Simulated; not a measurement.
**MnAs: a trial structure relaxed**

Where does MnAs go from the start given, structure listed in a database for this formula (Pnma, No. 62)?

Method: DFT PBE, scalar-relativistic, plane waves, PAW.

## (1) The system as given

Symmetry: Pnma, No. 62, orthorhombic system. Conventional cell: a = 5.557 Å, b = 3.423 Å, c = 6.035 Å, α = 90.00°, β = 90.00°, γ = 90.00°. Mn (site symmetry m) is surrounded by 6 As at 2.36 to 2.59 Å. As (site symmetry m) is surrounded by 6 Mn at 2.36 to 2.59 Å.

Coordinates:

```cif
data_structure
_symmetry_space_group_name_H-M 'P 1'
_symmetry_Int_Tables_number 1
_cell_length_a 5.5572
_cell_length_b 3.4227
_cell_length_c 6.0351
_cell_angle_alpha 90.000
_cell_angle_beta 90.000
_cell_angle_gamma 90.000
_cell_volume 114.79
loop_
_atom_site_label
_atom_site_type_symbol
_atom_site_fract_x
_atom_site_fract_y
_atom_site_fract_z
_atom_site_occupancy
Mn1 Mn 0.99671 0.75000 0.81020 1
Mn2 Mn 0.00329 0.25000 0.18980 1
Mn3 Mn 0.49671 0.75000 0.68980 1
Mn4 Mn 0.50329 0.25000 0.31020 1
As1 As 0.80353 0.75000 0.41883 1
As2 As 0.19647 0.25000 0.58117 1
As3 As 0.30353 0.75000 0.08117 1
As4 As 0.69647 0.25000 0.91883 1
```

## (2) Probe: one point at the start

input.yaml reads:

```yaml
crystal:
  lattice:
    - [5.557221, 0.0, 0.0]
    - [0.0, 3.422675, 0.0]
    - [0.0, 0.0, 6.035142]
  atoms:
    - { symbol: Mn, position: [0.99671, 0.75, 0.810202], spin: 4.0 }
    - { symbol: Mn, position: [0.00329, 0.25, 0.189798], spin: 4.0 }
    - { symbol: Mn, position: [0.49671, 0.75, 0.689798], spin: 4.0 }
    - { symbol: Mn, position: [0.50329, 0.25, 0.310202], spin: 4.0 }
    - { symbol: As, position: [0.803526, 0.75, 0.418831] }
    - { symbol: As, position: [0.196474, 0.25, 0.581169] }
    - { symbol: As, position: [0.303526, 0.75, 0.081169] }
    - { symbol: As, position: [0.696474, 0.25, 0.918831] }
basis:
  ecutwfc: 420
kpoints:
  mp_grid: { grid: [4, 6, 4] }
hamiltonian:
  xc: pbe
scf:
  occupations: { method: gaussian, width: 0.1 }
  lower_state_search: "off"
output:
  forces: true
  stress: true
  eigenvalues: true
  populations: true
magnetization:
  spin_polarized: true
```

Started as:

```
dft run input.yaml --threads 1 --pin off --max-ram 2560MiB --backend cpu --events-out ev --progress --plain --runs-dir out
```

Log:

```text
Warning: RAYON_NUM_THREADS=1 ignored (pool sized by the plan → 1); use --threads N
Engine: dft, x86_64-unknown-linux-gnu
Pseudopotentials: kind: paw
Pseudopotential: Mn, paw, valence charge 15, recommended cutoff 420 eV (normal), Mn.paw
Pseudopotential: As, paw, valence charge 15, recommended cutoff 420 eV (normal), As.paw
Functional definition: PBE
  parameter kappa = 0.804
  parameter beta = 0.06672455060314922
  exchange = pbe_x(kappa = kappa, mu = beta*pi^2/3)
  correlation = pbe_c(beta = beta)
Crystal: 8 atoms, lattice volume = 114.792 Å³
Basis set: ecut = 420 eV, 2225 PW (Γ), exchange–correlation on 80×48×90 points (8 copies of the dense FFT grid, shifted against one another)
Bands: 82, of which v1, the nominal top of the filled ones, is band 60 counted from 1 (59 counted from 0)
Symmetry: 8 space group operations
Space group: Pnma (ITA 62), of the structure as read, at distance tolerance 4.9e-5 Å
Magnetic group: BNS 62.441 (UNI 539), of the structure as read, at distance tolerance 4.9e-5 Å
k-points: 36 of 96
Non-local potential: Mn, projectors of the file, l = 0: 3, l = 1: 2, l = 2: 3, l = 3: 1
Non-local potential: As, projectors of the file, l = 0: 2, l = 1: 2, l = 2: 3, l = 3: 1
PAW form: soft (Blöchl's): semilocal exchange-correlation on the pseudo side does not see the compensation charge
PAW one-centre angular grid: Mn, 590 points (default); XC on 64 Gauss nodes
PAW one-centre angular grid: As, 590 points (default); XC on 64 Gauss nodes
Initial density: superposition of atomic densities (chi_scale 0.1, normalization cell)
Starting moments: Σ|m| = 16 μB on 4 of 8 sites
Initial wavefunctions: pseudopotential atomic-orbital guess
Functional: x = pbe(κ = 0.804, μ = 0.2195149727645171), c = pbe(β = 0.06672455060314922)
SCF iter   1: F=—  HF=-35021.178494 eV  |F-HF|=—  |Δ(HF+E_count)|=         —  Δρ=8.08e-2 (↑4.20e-2 ↓8.08e-2)  dr2=4.98e0  dr2_m=3.57e0  M=10.415 μB ∫|m|=12.248 μB  β_m=0.30  ethr=3.10e-3  ⟨swp⟩=4.9  Hψ=18877  notcnv=0  defer=27
preconditioner: auto → Kerker (q_TF=auto, 2.749 Å⁻¹)  [metal: Δε(μ)=0.015 eV  Ē_g=9.320 eV  σ=0.100 eV  W_gap=0.09  n_scr=38 (ndim 8)  ℏωp=24.0 eV  f_vac=0.000  D(μ)=7.39/eV (n_scr^D=74)]
spin=Collinear: Kerker preconditioning applied to the charge; magnetization (m = ρ↑ − ρ↓) channel mixes plain (no charge-response kernel on spin).
SCF iter   2: F=—  HF=-35020.786894 eV  |F-HF|=—  |Δ(HF+E_count)|=   3.92e-1  Δρ=6.12e-2 (↑5.86e-2 ↓6.12e-2)  dr2=1.18e0  dr2_m=3.60e0  M=10.503 μB ∫|m|=12.392 μB  β_m=0.30  ethr=3.10e-3  ⟨swp⟩=2.3  Hψ=7729  notcnv=0  defer=720
Mixer restart at iter 2: flushing history
spin-set hold released at iteration 2 (the charge has settled, or the pull on large starting moments outlasts its swing): the magnetisation degrees of freedom join the quasi-Newton model from the next iteration; the mixer history was flushed
SCF iter   3: F=—  HF=-35021.135143 eV  |F-HF|=—  |Δ(HF+E_count)|=   3.48e-1  Δρ=5.22e-2 (↑5.15e-2 ↓5.22e-2)  dr2=8.33e-1  dr2_m=2.71e0  M=9.865 μB ∫|m|=11.885 μB  β_m=0.35  ethr=9.86e-4  ⟨swp⟩=2.0  Hψ=5993  notcnv=0  defer=720
SCF iter   4: F=—  HF=-35021.837129 eV  |F-HF|=—  |Δ(HF+E_count)|=   7.02e-1  Δρ=2.12e-2 (↑2.12e-2 ↓2.08e-2)  dr2=1.32e-1  dr2_m=4.43e-1  M=8.296 μB ∫|m|=10.287 μB  β_m=0.65  ethr=6.95e-4  ⟨swp⟩=2.3  Hψ=7672  notcnv=0  defer=720
SCF iter   5: F=—  HF=-35021.973430 eV  |F-HF|=—  |Δ(HF+E_count)|=   1.36e-1  Δρ=6.69e-3 (↑6.69e-3 ↓2.78e-3)  dr2=2.84e-2  dr2_m=1.75e-2  M=7.407 μB ∫|m|=9.104 μB  β_m=0.80  ethr=1.10e-4  ⟨swp⟩=2.4  Hψ=9848  notcnv=0  defer=724
SCF iter   6: F=—  HF=-35021.990063 eV  |F-HF|=—  |Δ(HF+E_count)|=   1.66e-2  Δρ=4.29e-3 (↑2.76e-3 ↓4.29e-3)  dr2=4.33e-2  dr2_m=1.46e-3  M=7.323 μB ∫|m|=8.925 μB  β_m=0.69  ethr=2.37e-5  ⟨swp⟩=2.0  Hψ=10665  notcnv=0  defer=725
SCF iter   7: F=—  HF=-35021.986754 eV  |F-HF|=—  |Δ(HF+E_count)|=   3.31e-3  Δρ=1.84e-3 (↑1.84e-3 ↓9.16e-4)  dr2=3.82e-3  dr2_m=1.38e-3  M=7.260 μB ∫|m|=8.821 μB  β_m=0.72  ethr=2.37e-5  ⟨swp⟩=2.2  Hψ=8893  notcnv=0  defer=721
SCF iter   8: F=—  HF=-35021.987611 eV  |F-HF|=—  |Δ(HF+E_count)|=   8.56e-4  Δρ=5.81e-4 (↑4.36e-4 ↓5.81e-4)  dr2=2.57e-4  dr2_m=2.07e-4  M=7.221 μB ∫|m|=8.757 μB  β_m=0.85  ethr=3.18e-6  ⟨swp⟩=2.4  Hψ=7963  notcnv=0  defer=721
SCF iter   9: F=—  HF=-35021.987875 eV  |F-HF|=—  |Δ(HF+E_count)|=   2.64e-4  Δρ=2.50e-4 (↑2.50e-4 ↓2.10e-4)  dr2=1.97e-4  dr2_m=1.78e-5  M=7.197 μB ∫|m|=8.721 μB  β_m=0.81  ethr=2.14e-7  ⟨swp⟩=2.0  Hψ=9181  notcnv=0  defer=721
SCF iter  10: F=—  HF=-35021.987879 eV  |F-HF|=—  |Δ(HF+E_count)|=   3.47e-6  Δρ=1.48e-4 (↑1.48e-4 ↓1.17e-4)  dr2=7.53e-5  dr2_m=2.05e-6  M=7.193 μB ∫|m|=8.715 μB  β_m=0.90  ethr=1.64e-7  ⟨swp⟩=2.5  Hψ=8302  notcnv=0  defer=721
SCF iter  11: F=—  HF=-35021.987877 eV  |F-HF|=—  |Δ(HF+E_count)|=   1.68e-6  Δρ=3.79e-5 (↑3.79e-5 ↓2.00e-5)  dr2=3.44e-6  dr2_m=1.97e-7  M=7.192 μB ∫|m|=8.715 μB  β_m=0.89  ethr=6.27e-8  ⟨swp⟩=2.1  Hψ=5804  notcnv=0  defer=721
SCF iter  12: F=—  HF=-35021.987877 eV  |F-HF|=—  |Δ(HF+E_count)|=   6.25e-8  Δρ=1.48e-5 (↑1.48e-5 ↓1.31e-5)  dr2=7.53e-7  dr2_m=6.17e-9  M=7.192 μB ∫|m|=8.715 μB  β_m=0.95  ethr=2.86e-9  ⟨swp⟩=2.6  Hψ=8469  notcnv=0  defer=721
SCF iter  13: F=-35021.987877 eV  HF=-35021.987877 eV  |F-HF|=4.88e-8  |Δ(HF+E_count)|=   1.85e-8  Δρ=4.31e-6 (↑4.01e-6 ↓4.31e-6)  dr2=6.53e-8  dr2_m=4.12e-10  M=7.192 μB ∫|m|=8.715 μB  ethr=8.33e-11  ⟨swp⟩=8.5  Hψ=27523  notcnv=0
SCF 1 converged in 13 iterations: F = -35021.987877 eV  dr2 = 6.53e-8
SCF converged after 13 iterations
Magnetization: 7.1922 μB (63.5961 up, 56.4039 down)
Absolute magnetization: 8.7006 μB (∫|ρ↑−ρ↓|, with the PAW one-centre terms)
Spin contamination: 0.2457 ħ² per cell (⟨S²⟩ above its minimum at these occupations)
Per-site moments (μB) at R_I (Å): [(1.8732871249278968, 0.974536096678883), (1.8732871249278964, 0.9745360966788829), (1.8732871249278977, 0.974536096678883), (1.8732871249278973, 0.974536096678883), (-0.10261633151637077, 0.974536096678883), (-0.10261633151637037, 0.974536096678883), (-0.10261633151637058, 0.974536096678883), (-0.10261633151637065, 0.9745360966788829)]
Free energy (F): -35021.987877 eV
Harris-Foulkes:  -35021.987877 eV  (|F-HF|=4.88e-8)
Internal energy: -35021.966493 eV  (E = F + TS)
E sigma→0 (E₀):  -35021.977185 eV
Entropy (-TS):   -0.021384 eV (-2.673 meV/atom)
Fermi energy:    16.128139 eV
--- Per-component energies (eV) ---
  E_band       = -1493.186383
  E_kinetic    = 1650.823064
  E_local      = -12792.038635  (includes V_loc(G=0)·N_el)
  E_nonlocal   = -1709.892827
  E_hartree    = 6274.242827
  E_xc         = -777.683355
  E_vxc        = -907.944812  (∫ρ·V_xc dr)
  E_paw        = -12550.100061  (= ΣΔE_a)
  E_vpaw       = -282.603090  (= ΣTr[D̂ρ^β])
  E_aug_tail   = -0.000004  (compensation charges beyond the density's cutoff)
  E_ewald      = -15117.317503
  E_smearing   = -0.021384  (= −TS)
  E_closure    = -0.000000  (closes the sum)
  Σ components = -35021.987877   (vs F -35021.987877, Δ=0.00e0)
--- Forces (eV/Å), atoms counted from 1 ---
  atom   1  Mn     0.01348142    -0.00000000     0.01030111
  atom   2  Mn    -0.01348142     0.00000000    -0.01030111
  atom   3  Mn     0.01348142     0.00000000    -0.01030111
  atom   4  Mn    -0.01348142     0.00000000     0.01030111
  atom   5  As     0.02214320     0.00000000    -0.01263388
  atom   6  As    -0.02214320    -0.00000000     0.01263388
  atom   7  As     0.02214320     0.00000000     0.01263388
  atom   8  As    -0.02214320    -0.00000000    -0.01263388
  max |Σ_I F_I| component: 6.94e-18 eV/Å
--- Stress (GPa, compression-positive) ---
       -1.282861      -0.000000       0.000000
       -0.000000      -0.575603       0.000000
        0.000000       0.000000      -1.091550
  P = ⅓ Tr σ = -0.9833 GPa (-9.833 kbar)
--- Band table (eV; the first three rows and the last of 72) ---
  k-point 0 ↑: bands = ["-64.0657", "-64.0575", "-64.0571", "-64.0490", "-32.9112", "-32.9028", "-32.8843", "-32.8754", "-32.8698", "-32.8560", "-32.8468", "-32.8401", "-32.7851", "-32.7442", "-32.7347", "-32.7155", "-19.8272", "-19.8255", "-19.8189", "-19.8179", "-19.8143", "-19.8117", "-19.8003", "-19.7989", "-19.7842", "-19.7787", "-19.7784", "-19.7765", "-19.7663", "-19.7649", "-19.7639", "-19.7630", "-19.7619", "-19.7617", "-19.7605", "-19.7595", "1.8774", "4.1449", "5.1627", "5.1984", "9.2319", "9.4663", "11.5921", "11.5950", "11.7979", "12.4024", "12.4501", "12.8158", "12.9109", "13.3789", "13.7186", "13.7707", "14.0610", "14.2882", "14.3904", "14.4803", "14.5928", "14.5969", "14.6990", "14.9455", "15.1139", "15.1580", "15.3404", "15.8228", "16.5086", "17.0649", "18.5361", "18.5664", "18.7759", "19.2344", "19.4490", "20.6587", "21.5267", "21.8522", "22.2257", "22.8037", "23.7251", "24.6626", "24.6875", "24.9726", "26.1318", "26.7251"]
  k-point 1 ↑: bands = ["-64.0650", "-64.0605", "-64.0541", "-64.0496", "-32.9101", "-32.9044", "-32.8832", "-32.8771", "-32.8657", "-32.8543", "-32.8479", "-32.8452", "-32.7794", "-32.7530", "-32.7285", "-32.7171", "-19.8269", "-19.8257", "-19.8187", "-19.8180", "-19.8138", "-19.8120", "-19.8001", "-19.7992", "-19.7833", "-19.7793", "-19.7784", "-19.7769", "-19.7658", "-19.7648", "-19.7641", "-19.7627", "-19.7626", "-19.7613", "-19.7607", "-19.7598", "2.0951", "3.5696", "5.2593", "5.3585", "9.0698", "10.4489", "10.6723", "11.7079", "11.9613", "12.4758", "12.5141", "12.9710", "13.0860", "13.4098", "13.5109", "13.8438", "13.8696", "14.1075", "14.1195", "14.3612", "14.6722", "14.6870", "14.7011", "14.7514", "15.0245", "15.1162", "15.9326", "15.9354", "16.7062", "16.9286", "17.9783", "18.1793", "18.9179", "18.9231", "19.6826", "20.5563", "21.9754", "22.0504", "22.5453", "23.4744", "23.6454", "24.6654", "24.7610", "24.8369", "25.8254", "25.9067"]
  k-point 2 ↑: bands = ["-64.0632", "-64.0632", "-64.0514", "-64.0514", "-32.9075", "-32.9075", "-32.8804", "-32.8804", "-32.8559", "-32.8559", "-32.8508", "-32.8508", "-32.7667", "-32.7667", "-32.7216", "-32.7216", "-19.8263", "-19.8263", "-19.8183", "-19.8183", "-19.8129", "-19.8129", "-19.7997", "-19.7997", "-19.7813", "-19.7813", "-19.7777", "-19.7777", "-19.7645", "-19.7645", "-19.7644", "-19.7644", "-19.7616", "-19.7616", "-19.7605", "-19.7605", "2.7101", "2.7101", "5.3794", "5.3794", "9.6160", "9.6160", "11.6176", "11.6176", "12.3786", "12.3786", "12.5788", "12.5788", "13.2544", "13.2544", "13.6330", "13.6330", "13.7291", "13.7291", "14.2617", "14.2617", "14.5347", "14.5347", "14.8273", "14.8273", "14.9117", "14.9117", "16.3264", "16.3264", "16.9923", "16.9923", "17.3253", "17.3253", "19.2052", "19.2052", "20.2300", "20.2300", "22.0524", "22.0524", "23.4406", "23.4406", "23.6911", "23.6911", "24.4276", "24.4276", "25.8738", "25.8738"]
  k-point 35 ↓: bands = ["-61.9374", "-61.9374", "-61.9374", "-61.9374", "-30.8064", "-30.8064", "-30.8064", "-30.8064", "-30.7793", "-30.7793", "-30.7793", "-30.7793", "-30.6985", "-30.6985", "-30.6985", "-30.6985", "-19.8465", "-19.8465", "-19.8465", "-19.8465", "-19.8316", "-19.8316", "-19.8316", "-19.8316", "-19.8052", "-19.8052", "-19.8052", "-19.8052", "-19.7886", "-19.7886", "-19.7886", "-19.7886", "-19.7811", "-19.7811", "-19.7811", "-19.7811", "4.8125", "4.8125", "4.8125", "4.8125", "9.6640", "9.6640", "9.6640", "9.6640", "13.1949", "13.1949", "13.1949", "13.1949", "13.5133", "13.5133", "13.5133", "13.5133", "15.3218", "15.3218", "15.3218", "15.3218", "16.7353", "16.7353", "16.7353", "16.7353", "17.2292", "17.2292", "17.2292", "17.2292", "18.7832", "18.7832", "18.7832", "18.7832", "19.2179", "19.2179", "19.2179", "19.2179", "21.8067", "21.8067", "21.8067", "21.8067", "23.3896", "23.3896", "23.3896", "23.3896", "27.7325", "27.7325"]
--- Löwdin populations: 8 sites ---
  site symbol       q [e]    m [muB]
     0     Mn     14.5551     2.0260
     1     Mn     14.5551     2.0260
     2     Mn     14.5551     2.0260
     3     Mn     14.5551     2.0260
     4     As     15.2513    -0.2144
     5     As     15.2513    -0.2144
     6     As     15.2513    -0.2144
     7     As     15.2513    -0.2144
  spilling = 0.006453 (of n_electrons = 120.000000)
```

Run time: 52 s. Hardware: 1 thread of Intel Xeon Platinum 8488C (Sapphire Rapids), shared host; peak memory 0.76 GiB.

Site by site:

```csv
atom,moment in the atom's sphere (μB),Löwdin electrons
Mn1,1.87,14.55
Mn2,1.87,14.55
Mn3,1.87,14.55
Mn4,1.87,14.55
As5,-0.10,15.25
As6,-0.10,15.25
As7,-0.10,15.25
As8,-0.10,15.25
```

The Löwdin counts miss 0.77 of the 120 electrons, which the atomic orbitals do not span, so they are no charges.

Read-out: pressure -1.0 GPa, largest force 0.03 eV/Å, gap on this mesh none (metal). By this gap the next run takes a mesh of 8×12×6.

[end of part 1 of 2]
